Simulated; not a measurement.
**TiZn3 (Pm-3m): relaxation of the ions**

Where do the atoms of TiZn3 (Pm-3m) settle in the given cell? The task is a relaxation of the ions, for TiZn3 (Pm-3m).

All numbers are computed with an electronic-structure code, driven from Python. Level of theory: DFT r2SCAN, plane waves, PAW.

## Step 1: Starting point

The structure is cubic, space group Pm-3m (No. 221). The conventional cell has a = 3.932 Å, b = 3.932 Å, c = 3.932 Å, α = 90.00°, β = 90.00°, γ = 90.00°. Ti (site symmetry m-3m) has 12 Zn at 2.78 Å as nearest neighbours. Zn (site symmetry 4/mmm) is surrounded by 4 Ti at 2.78 Å and 8 Zn at 2.78 Å.

The script holds or builds the structure itself.

## Step 2: The script

relax.py reads:

```python
'''Geometry optimisation of TiZn3 from a disturbed start.'''

from collections import Counter
import logging
import sys
import warnings

import dft as az
from ase import Atoms
from ase.io import write
import numpy as np
from pymatgen.core import Structure

logging.basicConfig(stream=sys.stdout, format='%(name)s: %(message)s')
log = logging.getLogger('tizn3')
log.setLevel(logging.INFO)

config = {
    'functional': 'r2scan',
    'occupations': 'fermi_dirac',
    'sigma': 0.1,
    'fmax': 0.05,
}

warnings.simplefilter('ignore', az.DeckWarning)

lattice = az.Lattice.of(
    [3.9322, 0.0, 0.0],
    [0.0, 3.9322, 0.0],
    [0.0, 0.0, 3.9322],
)
sites = [
    ('Ti', [0.0, 0.0, 0.0]),
    ('Zn', [0.0, 0.5, 0.5]),
    ('Zn', [0.5, 0.0, 0.5]),
    ('Zn', [0.5, 0.5, 0.0]),
]
structure = az.Crystal(lattice=lattice)
for symbol, position in sites:
    structure = structure.atom(symbol, position)

base = (
    structure.calculation()
    .functional(config['functional'])
    .kpoints(5)
    .occupations(config['occupations'], width=config['sigma'])
    .relax(force_tolerance=config['fmax'], random_displacement=True, displacement_amplitude=0.03, displacement_seed=485)
    .band_table()
)
steps = []


def follow(event):
    if event['event'] != 'relax_step':
        return
    row = event['data']
    steps.append(row)
    log.info(f'step {row["step"]:3d}  E = {row["lagrangian_ev"]:.5f} eV  largest force component = {row["allowed_force_max_ev_ang"]:.4f} eV/A')


result = base.session().plan(threads=1).execute(on_event=follow)
rep = result.report

first, last = steps[0], steps[-1]
symbols = [site.symbol for site in result.lattice.sites]
log.info(f'energy gained {first["lagrangian_ev"] - last["lagrangian_ev"]:.4f} eV in {len(steps) - 1} steps')

relaxed = Atoms(symbols, positions=[site.position_ang for site in result.lattice.sites], cell=result.lattice.cell_ang, pbc=True)
write('relaxed.extxyz', relaxed, format='extxyz')

moved = np.linalg.norm(np.array(last['positions_ang']) - np.array(first['positions_ang']), axis=1)
print('displacement by atom (A):', ' '.join(f'{s}:{d:.3f}' for s, d in zip(symbols, moved)))

log.info('%-22s %14.5f eV' % ('F = E - TS', rep['free_energy_ev']))
log.info('%-22s %14.5f eV' % ('E', rep['internal_energy_ev']))
log.info('%-22s %14.5f eV' % ('Harris-Foulkes', rep['harris_foulkes_ev']))
log.info('%-22s %14.5f eV' % ('Fermi level', rep['fermi_energy_ev']))

final = Structure(result.lattice.cell_ang, [s.symbol for s in result.lattice.sites], [s.position_frac for s in result.lattice.sites])
# first shell of each atom, within 15 % of its shortest distance
for index, site in enumerate(final):
    near = final.get_neighbors(site, 4.5)
    edge = 1.15 * min(n.nn_distance for n in near)
    shell = Counter((round(n.nn_distance, 2), n.specie.symbol) for n in near if n.nn_distance < edge)
    print(f'{index:2d} {site.specie.symbol:2s}', ', '.join(f'{count} {symbol} at {d:.2f}' for (d, symbol), count in sorted(shell.items())))

print('band  energy (eV)  occupation, at k =', rep['kpoints_frac'][0])
for band, (e, occ) in enumerate(zip(rep['eigenvalues_ev'][0], rep['occupations'][0]), start=1):
    log.info(f'{band:4d} {e:12.4f} {occ:9.4f}')
```

## Step 3: Running it

Run with:

```bash
$ python relax.py
```

What it wrote:

```text
tizn3: step   1  E = -12482.23721 eV  largest force component = 0.3318 eV/A
tizn3: step   2  E = -12482.24887 eV  largest force component = 0.0845 eV/A
tizn3: step   3  E = -12482.25062 eV  largest force component = 0.0021 eV/A
tizn3: energy gained 0.0134 eV in 2 steps
displacement by atom (A): Ti:0.025 Zn:0.034 Zn:0.025 Zn:0.032
tizn3: F = E - TS               -12482.25062 eV
tizn3: E                        -12482.13782 eV
tizn3: Harris-Foulkes           -12482.25062 eV
tizn3: Fermi level                  11.61110 eV
 0 Ti 12 Zn at 2.78
 1 Zn 4 Ti at 2.78, 8 Zn at 2.78
 2 Zn 4 Ti at 2.78, 8 Zn at 2.78
 3 Zn 4 Ti at 2.78, 8 Zn at 2.78
band  energy (eV)  occupation, at k = [0.0, 0.0, 0.0]
tizn3:    1     -47.6383    2.0000
tizn3:    2     -22.8369    2.0000
tizn3:    3     -22.8369    2.0000
tizn3:    4     -22.8369    2.0000
tizn3:    5       1.9457    2.0000
tizn3:    6       3.7159    2.0000
tizn3:    7       3.8535    2.0000
tizn3:    8       3.8535    2.0000
tizn3:    9       3.8535    2.0000
tizn3:   10       3.8833    2.0000
tizn3:   11       3.8833    2.0000
tizn3:   12       4.5580    2.0000
tizn3:   13       4.5580    2.0000
tizn3:   14       4.5580    2.0000
tizn3:   15       4.8133    2.0000
tizn3:   16       4.8133    2.0000
tizn3:   17       5.0091    2.0000
tizn3:   18       5.0839    2.0000
tizn3:   19       5.0839    2.0000
tizn3:   20       5.0839    2.0000
tizn3:   21      10.8632    1.9989
tizn3:   22      10.8632    1.9989
tizn3:   23      11.7568    0.3780
tizn3:   24      11.7568    0.3780
tizn3:   25      11.7568    0.3780
tizn3:   26      13.1666    0.0000
tizn3:   27      13.1666    0.0000
tizn3:   28      13.1666    0.0000
tizn3:   29      17.2423    0.0000
```

Run time: 81 s. Hardware: 1 thread of Arm Neoverse V2, shared host; peak memory 0.62 GiB.

It wrote relaxed.extxyz:

```xyz
4
Lattice="3.9322 0.0 0.0 0.0 3.9322 0.0 0.0 0.0 3.9322" Properties=species:S:1:pos:R:3 pbc="T T T"
Ti       0.00085886      -0.00517315       0.00084545
Zn       0.00083628       1.96083624       1.96652014
Zn       1.96674400      -0.00557570       1.96742336
Zn       1.96716795       1.96082721       0.00101817
```

Lines on the test bed's own set-up are left out of the output.

## Step 4: What the engine kept of the run

From the engine's report, whether the script printed it or not:

```csv
item,value
SCF cycles in all,22
k-points solved,63
plane waves,1551
bands,29
valence electrons,48
free energy (eV),-12482.25062
Fermi level (eV),11.611
"lowest empty less highest filled level on the mesh, by band count (eV)",-1.522
```

## Step 5: Path of the relaxation

Relaxation path:

| step | energy from step 1 (eV/cell) | largest force component (eV/Å) |
| --- | --- | --- |
| 1 | 0.0000 | 0.3318 |
| 2 | -0.0117 | 0.0845 |
| 3 | -0.0134 | 0.0021 |

Step 1 is the start.

## Step 6: Results

| quantity | value |
| --- | --- |
| free energy | -12482.2506 eV (-3120.5627 eV/atom) |
| moves of the relaxation | 2 |
| energy gained | 3.4 meV/atom |
| last largest force component | 0.0021 eV/Å |

In words: After 2 moves the largest shift is 0.034 Å. The script had first distorted the structure, so the gain undoes that, in part or whole. Within 0.02 Å the atoms end in space group Pm-3m, from P1 at the start. Reading the output:
- The computed bands are complete only to about 4.0 eV above the Fermi level.
- The mesh is modest for a metal, so energies can be off by several to tens of meV an atom and pressures by half a GPa or more; differences at equal mesh fare better.
- Only differences from the Fermi energy are physical; the zero of the scale is a convention.
- Energies along a relaxation are free energies. A last row that repeats the one before re-solves the same geometry more tightly.
- The first row is the displaced cell, and groups found at tight tolerances show what the force threshold leaves of the kick.
